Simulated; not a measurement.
# ZrTiN2: what a guessed cell relaxes into, part 2 of 3

Where does this trial cell of ZrTiN2 go when cell and atoms are let free, and does the end survive a random kick?

DFT PBE, scalar-relativistic, plane waves, PAW. Earlier steps stand in the parts before.

## Step 4: Full relaxation

The end of the coarse run is made exact in the group found at a tolerance of 0.06 Å and reduced to its primitive cell. The moments had died out, so spin is switched off.

Contents of input.yaml:

```yaml
crystal:
  lattice:
    - [3.0693527729, 0.0, 0.0]
    - [-1.5346763864, 2.6581374745, 0.0]
    - [0.0, 0.0, 5.3321513346]
  atoms:
    - { symbol: Zr, position: [0.6666666667, 0.3333333333, 0.5] }
    - { symbol: Ti, position: [0.3333333333, 0.6666666667, 0.0] }
    - { symbol: "N", position: [0.0, 0.0, 0.7626311361] }
    - { symbol: "N", position: [0.0, 0.0, 0.2373688639] }
basis:
  ecutwfc: 420
kpoints:
  mp_grid: { grid: [18, 18, 10] }
hamiltonian:
  xc: pbe
scf:
  occupations: { method: gaussian, width: 0.1 }
output:
  forces: true
  stress: true
  eigenvalues: true
  write_density: true
  write_potential: true
  elf: true
  volumetric_format: npy
relax:
  adjacent_minimum: "off"
  f_tol: 0.01
  max_steps: 80
  cell: { stress_tol: 0.05 }
```

Run with:

```console
$ dft run input.yaml --threads 1 --pin off --max-ram 2560MiB --backend cpu --events-out ev --progress --plain --runs-dir out
```

The log of the run:

```text
Warning: RAYON_NUM_THREADS=1 ignored (pool sized by the plan → 1); use --threads N
Engine: dft, x86_64-unknown-linux-gnu
Pseudopotentials: kind: paw
Pseudopotential: Zr, paw, valence charge 12, recommended cutoff 420 eV (normal), Zr.paw
Pseudopotential: Ti, paw, valence charge 12, recommended cutoff 420 eV (normal), Ti.paw
Pseudopotential: N, paw, valence charge 5, recommended cutoff 420 eV (normal), N.paw
Functional definition: PBE
  parameter kappa = 0.804
  parameter beta = 0.06672455060314922
  exchange = pbe_x(kappa = kappa, mu = beta*pi^2/3)
  correlation = pbe_c(beta = beta)
Crystal: 4 atoms, lattice volume = 43.504 Å³
Basis set: ecut = 420 eV, 845 PW (Γ), exchange–correlation on 48×48×72 points (8 copies of the dense FFT grid, shifted against one another)
Bands: 21, of which v1, the nominal top of the filled ones, is band 17 counted from 1 (16 counted from 0)
Symmetry: 12 space group operations
Space group: P-6m2 (ITA 187), of the structure as read, at distance tolerance 3.5e-5 Å
k-points: 222 of 3240 (time reversal used)
Non-local potential: Zr, projectors of the file, l = 0: 3, l = 1: 2, l = 2: 2, l = 3: 2
Non-local potential: Ti, projectors of the file, l = 0: 3, l = 1: 2, l = 2: 3, l = 3: 1
Non-local potential: N, projectors of the file, l = 0: 2, l = 1: 2, l = 2: 1
PAW form: soft (Blöchl's): semilocal exchange-correlation on the pseudo side does not see the compensation charge
PAW one-centre angular grid: Zr, 590 points (default); XC on 64 Gauss nodes
PAW one-centre angular grid: Ti, 590 points (default); XC on 64 Gauss nodes
PAW one-centre angular grid: N, 110 points (default); XC on 64 Gauss nodes
Initial density: superposition of atomic densities (neutral atoms: chi_scale 0, normalization atom), corrected by the library's trained network
Initial wavefunctions: pseudopotential atomic-orbital guess
Functional: x = pbe(κ = 0.804, μ = 0.2195149727645171), c = pbe(β = 0.06672455060314922)
SCF iter   1: F=—  HF=-7457.885556 eV  |F-HF|=—  |Δ(HF+E_count)|=         —  Δρ=4.54e-3  dr2=4.03e-3  ethr=1.77e-3  ⟨swp⟩=4.4  Hψ=19896  notcnv=0
preconditioner: auto → Kerker (q_TF=auto, 2.618 Å⁻¹)  [metal: Δε(μ)=0.033 eV  Ē_g=8.316 eV  σ=0.100 eV  W_gap=0.18  n_scr=10 (ndim 8)  ℏωp=23.9 eV  f_vac=0.000  D(μ)=1.04/eV (n_scr^D=2)]
SCF iter   2: F=—  HF=-7457.885335 eV  |F-HF|=—  |Δ(HF+E_count)|=   2.21e-4  Δρ=2.44e-3  dr2=1.15e-3  ethr=1.19e-5  ⟨swp⟩=1.5  Hψ=7481  notcnv=0
SCF iter   3: F=—  HF=-7457.885706 eV  |F-HF|=—  |Δ(HF+E_count)|=   3.71e-4  Δρ=4.01e-4  dr2=6.20e-5  ethr=3.38e-6  ⟨swp⟩=2.9  Hψ=8318  notcnv=0
SCF iter   4: F=—  HF=-7457.885792 eV  |F-HF|=—  |Δ(HF+E_count)|=   8.61e-5  Δρ=8.71e-5  dr2=4.42e-6  ethr=1.82e-7  ⟨swp⟩=2.1  Hψ=6502  notcnv=0
SCF iter   5: F=—  HF=-7457.885792 eV  |F-HF|=—  |Δ(HF+E_count)|=   4.32e-7  Δρ=2.48e-5  dr2=1.74e-7  ethr=1.30e-8  ⟨swp⟩=2.0  Hψ=6153  notcnv=0
SCF iter   6: F=-7457.885792 eV  HF=-7457.885792 eV  |F-HF|=4.25e-9  |Δ(HF+E_count)|=   2.31e-8  Δρ=5.60e-6  dr2=1.23e-8  ethr=2.94e-10  ⟨swp⟩=7.2  Hψ=26439  notcnv=0
SCF 1 converged in 6 iterations: F = -7457.885792 eV  dr2 = 1.23e-8
relax step   1: F+E_penalty+E_count = -7457.88579169 eV  Δ(F+E_penalty+E_count) = +0.000e0 eV  max|allowed force component| = 8.316e-3 eV/Å  Δτ_max = 0.0000 Å  P = -0.069 GPa  Ω = 43.504 Å³  (6 SCF iters, dr2 threshold 1.00e-7 eV, accepted)
Crystal: 4 atoms, lattice volume = 43.539 Å³
Initial density: handed on by an earlier stage of this run
Initial wavefunctions: those handed on with the density
iter 1 solved again at ethr=1.27e-5 eV; its pass at ethr=3.10e-3 eV (dr2=4.30e-3 eV) is discarded
SCF iter   1: F=—  HF=-7457.882030 eV  |F-HF|=—  |Δ(HF+E_count)|=         —  Δρ=2.14e-3  dr2=4.43e-3  ethr=1.27e-5  ⟨swp⟩=1.1  Hψ=27715  notcnv=0
preconditioner: auto → Kerker (q_TF=auto, 2.618 Å⁻¹)  [metal: Δε(μ)=0.025 eV  Ē_g=8.313 eV  σ=0.100 eV  W_gap=0.14  n_scr=10 (ndim 8)  ℏωp=23.9 eV  f_vac=0.000  D(μ)=1.01/eV (n_scr^D=2)]
SCF iter   2: F=—  HF=-7457.881708 eV  |F-HF|=—  |Δ(HF+E_count)|=   3.21e-4  Δρ=1.05e-3  dr2=1.11e-3  ethr=1.27e-5  ⟨swp⟩=1.0  Hψ=4666  notcnv=0
SCF iter   3: F=—  HF=-7457.881586 eV  |F-HF|=—  |Δ(HF+E_count)|=   1.23e-4  Δρ=1.47e-4  dr2=1.02e-5  ethr=3.28e-6  ⟨swp⟩=1.2  Hψ=4709  notcnv=0
SCF iter   4: F=—  HF=-7457.881616 eV  |F-HF|=—  |Δ(HF+E_count)|=   3.01e-5  Δρ=4.23e-5  dr2=9.79e-7  ethr=2.99e-8  ⟨swp⟩=2.5  Hψ=6598  notcnv=0
iter 5 did not close the SCF: its close was put off for the readings that it lacked (scf_convergence_deferred on its scf_iter line)
SCF iter   5: F=-7457.881615 eV  HF=-7457.881615 eV  |F-HF|=1.65e-8  |Δ(HF+E_count)|=   1.55e-7  Δρ=1.04e-5  dr2=4.36e-8  ethr=2.88e-9  ⟨swp⟩=2.8  Hψ=7961  notcnv=0
SCF iter   6: F=-7457.881615 eV  HF=-7457.881615 eV  |F-HF|=2.56e-9  |Δ(HF+E_count)|=  9.95e-10  Δρ=3.46e-6  dr2=3.88e-9  ethr=1.28e-10  ⟨swp⟩=5.1  Hψ=26202  notcnv=0
the search or the solves at the SCF's close seem to have found levels that the self-consistency loop had missed (the run counts 1). By its estimate they hold under 1e-12 electrons; where the run keeps them, the occupations were computed again with them
SCF 2 converged in 6 iterations: F = -7457.881615 eV  dr2 = 3.88e-9
relax step   2: F+E_penalty+E_count = -7457.88161543 eV  Δ(F+E_penalty+E_count) = +4.176e-3 eV  max|allowed force component| = 4.385e-2 eV/Å  Δτ_max = 0.0002 Å  P = -0.155 GPa  Ω = 43.539 Å³  energy of the carried Pulay correction = -1.099e-4 eV  (6 SCF iters, dr2 threshold 4.00e-7 eV, rejected (line search))
Crystal: 4 atoms, lattice volume = 43.503 Å³
iter 1 solved again at ethr=6.37e-6 eV; its pass at ethr=3.10e-3 eV (dr2=2.17e-3 eV) is discarded
SCF iter   1: F=—  HF=-7457.887177 eV  |F-HF|=—  |Δ(HF+E_count)|=         —  Δρ=1.47e-3  dr2=2.16e-3  ethr=6.37e-6  ⟨swp⟩=1.9  Hψ=27994  notcnv=0
preconditioner: auto → Kerker (q_TF=auto, 2.618 Å⁻¹)  [metal: Δε(μ)=0.015 eV  Ē_g=8.332 eV  σ=0.100 eV  W_gap=0.08  n_scr=10 (ndim 8)  ℏωp=23.9 eV  f_vac=0.000  D(μ)=1.03/eV (n_scr^D=2)]
SCF iter   2: F=—  HF=-7457.887026 eV  |F-HF|=—  |Δ(HF+E_count)|=   1.50e-4  Δρ=7.12e-4  dr2=5.31e-4  ethr=6.35e-6  ⟨swp⟩=1.0  Hψ=4666  notcnv=0
SCF iter   3: F=—  HF=-7457.886970 eV  |F-HF|=—  |Δ(HF+E_count)|=   5.67e-5  Δρ=1.04e-4  dr2=5.19e-6  ethr=1.56e-6  ⟨swp⟩=1.1  Hψ=4703  notcnv=0
SCF iter   4: F=—  HF=-7457.887028 eV  |F-HF|=—  |Δ(HF+E_count)|=   5.81e-5  Δρ=3.25e-5  dr2=5.59e-7  ethr=1.53e-8  ⟨swp⟩=2.3  Hψ=6497  notcnv=0
SCF iter   5: F=—  HF=-7457.887028 eV  |F-HF|=—  |Δ(HF+E_count)|=   3.75e-7  Δρ=9.99e-6  dr2=4.59e-8  ethr=1.65e-9  ⟨swp⟩=2.0  Hψ=6629  notcnv=0
SCF iter   6: F=—  HF=-7457.887028 eV  |F-HF|=—  |Δ(HF+E_count)|=   4.50e-9  Δρ=2.83e-6  dr2=2.26e-9  ethr=1.35e-10  ⟨swp⟩=2.0  Hψ=6607  notcnv=0
SCF iter   7: F=—  HF=-7457.887028 eV  |F-HF|=—  |Δ(HF+E_count)|=  2.75e-10  Δρ=4.93e-7  dr2=1.45e-10  ethr=6.64e-12  ⟨swp⟩=2.0  Hψ=7192  notcnv=0
SCF iter   8: F=-7457.887028 eV  HF=-7457.887028 eV  |F-HF|=9.09e-13  |Δ(HF+E_count)|=  7.28e-12  Δρ=9.04e-8  dr2=5.12e-12  ethr=1.00e-12  ⟨swp⟩=5.1  Hψ=18858  notcnv=0
SCF 3 converged in 8 iterations: F = -7457.887028 eV  dr2 = 5.12e-12
relax step   3: F+E_penalty+E_count = -7457.88702814 eV  Δ(F+E_penalty+E_count) = -1.236e-3 eV  max|allowed force component| = 3.618e-3 eV/Å  Δτ_max = 0.0002 Å  P = -0.026 GPa  Ω = 43.503 Å³  energy of the carried Pulay correction = -5.376e-6 eV  (8 SCF iters, accepted)
Initial wavefunctions: pseudopotential atomic-orbital guess (no wavefunctions were taken with the density)
iter 1 solved again at ethr=1.46e-8 eV; its pass at ethr=3.10e-3 eV (dr2=4.97e-6 eV) is discarded
SCF iter   1: F=—  HF=-7457.887004 eV  |F-HF|=—  |Δ(HF+E_count)|=         —  Δρ=5.10e-5  dr2=3.89e-8  ethr=1.46e-8  ⟨swp⟩=3.2  Hψ=33606  notcnv=0
preconditioner: auto → Kerker (q_TF=auto, 2.618 Å⁻¹)  [metal: Δε(μ)=0.014 eV  Ē_g=8.325 eV  σ=0.100 eV  W_gap=0.08  n_scr=10 (ndim 8)  ℏωp=23.9 eV  f_vac=0.000  D(μ)=1.03/eV (n_scr^D=2)]
SCF iter   2: F=—  HF=-7457.887068 eV  |F-HF|=—  |Δ(HF+E_count)|=   6.37e-5  Δρ=2.62e-5  dr2=1.03e-8  ethr=1.14e-10  ⟨swp⟩=2.0  Hψ=8156  notcnv=0
SCF iter   3: F=—  HF=-7457.887068 eV  |F-HF|=—  |Δ(HF+E_count)|=   8.35e-7  Δρ=9.34e-7  dr2=1.07e-10  ethr=3.02e-11  ⟨swp⟩=2.0  Hψ=6545  notcnv=0
iter 4 did not close the SCF: its close was put off for the readings that it lacked (scf_convergence_deferred on its scf_iter line)
SCF iter   4: F=-7457.887068 eV  HF=-7457.887068 eV  |F-HF|=3.46e-11  |Δ(HF+E_count)|=  3.36e-10  Δρ=3.01e-7  dr2=1.36e-11  ethr=1.00e-12  ⟨swp⟩=1.0  Hψ=4667  notcnv=0
iter 5 did not close the SCF: its close was put off for the readings that it lacked (scf_convergence_deferred on its scf_iter line)
SCF iter   5: F=-7457.887068 eV  HF=-7457.887068 eV  |F-HF|=9.09e-13  |Δ(HF+E_count)|=  3.82e-11  Δρ=7.00e-8  dr2=1.54e-12  ethr=1.00e-12  ⟨swp⟩=1.0  Hψ=4662  notcnv=0
iter 6 did not close the SCF: its close was put off for the readings that it lacked (scf_convergence_deferred on its scf_iter line)
SCF iter   6: F=-7457.887068 eV  HF=-7457.887068 eV  |F-HF|=1.82e-12  |Δ(HF+E_count)|=  1.82e-12  Δρ=1.40e-8  dr2=1.07e-13  ethr=1.00e-12  ⟨swp⟩=1.0  Hψ=4662  notcnv=0
iter 7 did not close the SCF: its close was put off for the readings that it lacked (scf_convergence_deferred on its scf_iter line)
SCF iter   7: F=-7457.887068 eV  HF=-7457.887068 eV  |F-HF|=1.82e-12  |Δ(HF+E_count)|=  1.82e-12  Δρ=6.51e-9  dr2=7.73e-15  ethr=1.00e-12  ⟨swp⟩=1.0  Hψ=4662  notcnv=0
SCF iter   8: F=-7457.887068 eV  HF=-7457.887068 eV  |F-HF|=9.09e-13  |Δ(HF+E_count)|=  9.09e-13  Δρ=2.43e-9  dr2=9.46e-16  ethr=1.00e-12  ⟨swp⟩=2.0  Hψ=13628  notcnv=0
SCF 4 converged in 8 iterations: F = -7457.887068 eV  dr2 = 9.46e-16
relax step   4: F+E_penalty+E_count = -7457.88706839 eV  Δ(F+E_penalty+E_count) = -4.025e-5 eV  max|allowed force component| = 3.585e-3 eV/Å  Δτ_max = 0.0000 Å  P = -0.026 GPa  Ω = 43.503 Å³  stress off target by 4.87e-2 GPa  SCF on the basis re-selected at this cell (its energy is not comparable with the rows above)  (8 SCF iters)
basis re-selected at this cell: Δ(F+E_penalty+E_count) = -4.025e-5 eV, ΔP = +0.001 GPa vs the last step (what re-selecting the basis moved, of the pressure what is left beyond the Pulay correction that the steps carried, after the strain that the cell walked since its last selection, with what the two solves' SCF thresholds leave and, on support functions, any second-order correction that the steps lacked; it is no measure of the basis error at this ecutwfc). This SCF's stress stands 4.87e-2 GPa from its target on what of the cell is left free (relax.cell.stress_tol is 5.00e-2 GPa) and its largest allowed force component is 3.58e-3 eV/Å (relax.f_tol is 1.00e-2 eV/Å): within both
SCF converged after 8 iterations
Free energy (F): -7457.887068 eV
Harris-Foulkes:  -7457.887068 eV  (|F-HF|=9.09e-13)
Internal energy: -7457.881933 eV  (E = F + TS)
E sigma→0 (E₀):  -7457.884501 eV
Entropy (-TS):   -0.005135 eV (-1.284 meV/atom)
Fermi energy:    16.916129 eV
--- Per-component energies (eV) ---
  E_band       = -121.621107
  E_kinetic    = 873.412793
  E_local      = -1448.449892  (includes V_loc(G=0)·N_el)
  E_nonlocal   = 174.451824
  E_hartree    = 518.716056
  E_xc         = -383.889313
  E_vxc        = -471.945174  (∫ρ·V_xc dr)
  E_paw        = -4254.161949  (= ΣΔE_a)
  E_vpaw       = -286.523097  (= ΣTr[D̂ρ^β])
  E_aug_tail   = 0.000327  (compensation charges beyond the density's cutoff)
  E_ewald      = -2937.961780
  E_smearing   = -0.005135  (= −TS)
  E_closure    = 0.000000  (closes the sum)
  Σ components = -7457.887068   (vs F -7457.887068, Δ=0.00e0)
--- Forces (eV/Å), atoms counted from 1 ---
  atom   1  Zr     0.00000000    -0.00000000     0.00000000
  atom   2  Ti     0.00000000     0.00000000    -0.00000000
  atom   3  N      0.00000000    -0.00000000    -0.00358497
  atom   4  N     -0.00000000    -0.00000000     0.00358497
  max |Σ_I F_I| component: 8.56e-17 eV/Å
--- Stress (GPa, compression-positive) ---
       -0.013973      -0.000000       0.000000
       -0.000000      -0.013973      -0.000000
        0.000000      -0.000000      -0.048664
  P = ⅓ Tr σ = -0.0255 GPa (-0.255 kbar)
--- Band table (eV; the first three rows and the last of 222) ---
  k-point 0: bands = ["-40.6825", "-32.2152", "-17.0446", "-16.7536", "-16.7536", "-10.5587", "-9.7468", "-9.7468", "0.5708", "3.1642", "9.3384", "12.6832", "12.6832", "13.8510", "13.8510", "15.7983", "16.2211", "17.1833", "17.1833", "17.9114", "17.9114"]
  k-point 1: bands = ["-40.6824", "-32.2153", "-17.0433", "-16.7536", "-16.7536", "-10.5630", "-9.7468", "-9.7468", "0.6227", "3.0775", "9.4624", "12.6948", "12.6948", "13.7898", "13.7898", "15.1904", "16.7218", "17.2870", "17.2870", "17.9707", "17.9707"]
  k-point 2: bands = ["-40.6824", "-32.2154", "-17.0400", "-16.7536", "-16.7536", "-10.5741", "-9.7468", "-9.7468", "0.7751", "2.8389", "9.8144", "12.7315", "12.7315", "13.6324", "13.6324", "14.3497", "17.2623", "17.5632", "17.5632", "18.1388", "18.1388"]
  k-point 221: bands = ["-40.6308", "-32.0228", "-17.0274", "-16.9794", "-16.9468", "-10.7393", "-10.5462", "-10.1948", "2.0089", "2.8221", "10.2622", "10.7920", "11.9287", "12.7184", "12.8509", "12.9363", "17.2002", "17.4841", "18.2982", "20.1061", "20.1582"]
--- Relaxed structure (3 steps of the walk, 2 accepted, 1 SCFs on fresh bases) ---
  F+E_penalty+E_count = -7457.88706839 eV   max|allowed force component| = 3.585e-3 eV/Å   (the final SCF, on the basis selected at the relaxed cell)
  cell:  # Å, volume = 43.5034 Å³
    - [3.075039257457534, -2.8920961763575656e-11, 0.0]
    - [-1.5375196287037207, 2.663062114607122, 0.0]
    - [0.0, 0.0, 5.31240783229404]
  atoms:
    - { symbol: Zr, position: [0.6666666666666667, 0.33333333333333337, 0.5000000000000001] }
    - { symbol: Ti, position: [0.33333333333333337, 0.6666666666666666, 0.0] }
    - { symbol: N, position: [-4.026775406846145e-35, 1.3585146292195833e-35, 0.762602731849923] }
    - { symbol: N, position: [-4.026775406846145e-35, 1.3585146292195833e-35, 0.23739726815007736] }
```

It took 97 s on 1 thread of Intel Xeon Platinum 8259CL at 2.50GHz (Skylake/Cascade Lake), shared host; peak memory 0.6 GiB.

Relaxation path:

```csv
step,energy from step 1 (eV/cell),largest force component (eV/Å),pressure (GPa),volume (Å³)
1,0.0000,0.0083,-0.07,43.50
2,0.0042,0.0438,-0.16,43.54
3,-0.0012,0.0036,-0.03,43.50
4,-0.0013,0.0036,-0.03,43.50
```

Step 1 is the start. Step 4 repeats the geometry before it on a plane-wave basis chosen anew for that cell, so its energy need not be comparable with the rows above. Step 2 was tried and not accepted.

|  | before | after | change |
| --- | --- | --- | --- |
| a (Å) | 3.069 | 3.075 | +0.2 % |
| b (Å) | 3.069 | 3.075 | +0.2 % |
| c (Å) | 5.332 | 5.312 | -0.4 % |
| volume (Å³/atom) | 10.88 | 10.88 | 0.0 % |
| shortest distance (Å) | 2.178 | 2.178 | 0.0 % |
| space group (0.01 Å) | P-6m2 | P-6m2 | same |

The run keeps the 12 symmetry operations of the start, so it could not have lowered the symmetry.

Density in a lattice plane of the grid's cell (edges 3.08 and 5.31 Å, at 0.000 of the third edge), which holds N.

Ten even steps from ' ' (0.16 e/Å³) to '@' (3.58 e/Å³):
```
                            
::::..                  ..::
**++--..              ..--++
@@@@**--..          ..--**@@
@@@@##--..          ..--##@@
@@%%++::..          ..::++%%
==--::..              ..::--
......                  ....
          ..........        
          ..::::::..        
          ..........        
......                  ....
==--::..              ..::--
@@%%++::..          ..::++%%
@@@@##--..          ..--##@@
@@@@**--..          ..--**@@
**++--..              ..--++
::::..                  ..::
                            
            ......          
```
Columns run along the first of these edges and rows up along the second, over one cell in 14 and 20 even steps from the bottom left corner. Atoms in the plane (fractional): N at (1.00, 0.76), N at (1.00, 0.24).

ELF in the same plane.

Ten even steps from ' ' (0.06) to '@' (0.81):
```
====--::    ..::..    ::--==
@@@@%%**--          --**%%@@
%%@@@@@@**::      ::**@@@@@@
::++%%@@%%==..  ..==%%@@%%++
  --%%@@%%++..  ..++%%@@%%--
++##@@@@##--      --##@@@@##
@@@@@@##==..      ..==##@@@@
%%%%**--....::::::....--**%%
----::....::==++==::....::--
....    ..--**##**--..    ..
----::....::==++==::....::--
%%%%**--....::::::....--**%%
@@@@@@##==..      ..==##@@@@
++##@@@@##--      --##@@@@##
  --%%@@%%++..  ..++%%@@%%--
::++%%@@%%==..  ..==%%@@%%++
%%@@@@@@**::      ::**@@@@@@
@@@@%%**--          --**%%@@
====--::    ..::..    ::--==
....      ..::--::..      ..
```
Columns run along the first of these edges and rows up along the second, over one cell in 14 and 20 even steps from the bottom left corner. Atoms in the plane (fractional): N at (1.00, 0.76), N at (1.00, 0.24).

Both are smooth fields of the valence electrons: close to the nuclei they are not physical.

Outside the cores ELF peaks at 0.82 in the shell around N, 0.7 Å from N.

## Step 5: Changed: mp_grid.grid [6, 6, 3]

Contents of input.yaml:

```yaml
crystal:
  lattice:
    - [3.0750392575, 0.0, 0.0]
    - [-1.5375196287, 2.6630621146, 0.0]
    - [0.0, 0.0, 5.3124078323]
  atoms:
    - { symbol: Zr, position: [0.6666666667, 0.3333333333, 0.5] }
    - { symbol: Ti, position: [0.3333333333, 0.6666666667, 0.0] }
    - { symbol: "N", position: [0.0, 0.0, 0.7626027318] }
    - { symbol: "N", position: [0.0, 0.0, 0.2373972682] }
basis:
  ecutwfc: 420
kpoints:
  mp_grid: { grid: [6, 6, 3] }
hamiltonian:
  xc: pbe
scf:
  occupations: { method: gaussian, width: 0.1 }
output:
  forces: true
  eigenvalues: true
  stress: true
```

Run with:

```console
$ dft run input.yaml --threads 1 --pin off --max-ram 2560MiB --backend cpu --events-out ev --progress --plain --runs-dir out
```

The log of the run, shortened:

```text
Warning: RAYON_NUM_THREADS=1 ignored (pool sized by the plan → 1); use --threads N
[...]
[... 5 set-up lines as earlier in the session ...]
[...]
Crystal: 4 atoms, lattice volume = 43.503 Å³
[...]
  atom   1  Zr    -0.00000000    -0.00000000     0.00000000
  atom   2  Ti     0.00000000     0.00000000     0.00000000
  atom   3  N     -0.00000000    -0.00000000    -0.00002799
  atom   4  N      0.00000000    -0.00000000     0.00002799
[...]
--- Stress (GPa, compression-positive) ---
       -1.030086       0.000000       0.000000
        0.000000      -1.030086       0.000000
        0.000000       0.000000       1.782103
  P = ⅓ Tr σ = -0.0927 GPa (-0.927 kbar)
--- Band table (eV; the first three rows and the last of 14) ---
[... band rows left out ...]
[...]
```

Run time: 1.8 s. Hardware: 1 thread of Intel Xeon Platinum 8259CL at 2.50GHz (Skylake/Cascade Lake), shared host; peak memory 0.38 GiB.

```
    run     ending  energy change  pressure (GPa)  gap (eV)  force (eV/Å)  cycles   time
 step 4  converged              0             0.0      0.00          0.00       -   97 s
variant  converged  -4.5 meV/atom            -0.1      0.00          0.00       6  1.8 s
```

Changing the k-point mesh moves the energy by -4.5 meV/atom. Sampling errors of the energy have no fixed sign. These settings are too coarse to quote as the system's properties.

## Step 6: Reference for the kick test

Contents of input.yaml:

```yaml
crystal:
  lattice:
    - [-1.5375196287, 2.6630621146, 0.0]
    - [0.0, 0.0, 5.3124078323]
    - [4.6125588862, 2.6630621145, 0.0]
  atoms:
    - { symbol: Zr, position: [1.0, 0.5, 0.3333333333] }
    - { symbol: Zr, position: [0.5, 0.5, 0.8333333333] }
    - { symbol: Ti, position: [0.5, 0.0, 0.1666666667] }
    - { symbol: Ti, position: [1.0, 0.0, 0.6666666667] }
    - { symbol: "N", position: [0.5, 0.7626027318, 0.5] }
    - { symbol: "N", position: [0.0, 0.7626027318, 0.0] }
    - { symbol: "N", position: [0.5, 0.2373972682, 0.5] }
    - { symbol: "N", position: [0.0, 0.2373972682, 0.0] }
basis:
  ecutwfc: 420
kpoints:
  mp_grid: { grid: [8, 4, 4] }
hamiltonian:
  xc: pbe
scf:
  occupations: { method: gaussian, width: 0.2 }
  lower_state_search: "off"
output:
  forces: true
  stress: true
  eigenvalues: true
```

Run with:

```console
$ dft run input.yaml --threads 1 --pin off --max-ram 2560MiB --backend cpu --events-out ev --progress --plain --runs-dir out
```

The log of the run, shortened:

```text
[...]
SCF converged after 6 iterations
Free energy (F): -14915.777930 eV
[...]
E sigma→0 (E₀):  -14915.746562 eV
Entropy (-TS):   -0.062736 eV (-7.842 meV/atom)
Fermi energy:    16.830183 eV
[...]
--- Forces (eV/Å), atoms counted from 1 ---
  atom   1  Zr    -0.01760065    -0.01016174     0.00000000
  atom   2  Zr    -0.01760065    -0.01016174     0.00000000
  atom   3  Ti     0.01380895     0.00797260    -0.00000000
[...]
  atom   5  N      0.00189589     0.00109459    -0.01172664
  atom   6  N      0.00189589     0.00109459    -0.01172664
  atom   7  N      0.00189589     0.00109459     0.01172664
  atom   8  N      0.00189589     0.00109459     0.01172664
[...]
--- Stress (GPa, compression-positive) ---
       -0.272630       0.038443      -0.000000
        0.038443      -0.317020       0.000000
       -0.000000       0.000000       0.726552
  P = ⅓ Tr σ = 0.0456 GPa (0.456 kbar)
--- Band table (eV; the first three rows and the last of 45) ---
[...]
```

It took 14 s on 1 thread of Intel Xeon Platinum 8259CL at 2.50GHz (Skylake/Cascade Lake), shared host; peak memory 0.47 GiB.

The cell holds 8 atoms, 2 times the relaxed one.

(Continued in part 3 of 3.)
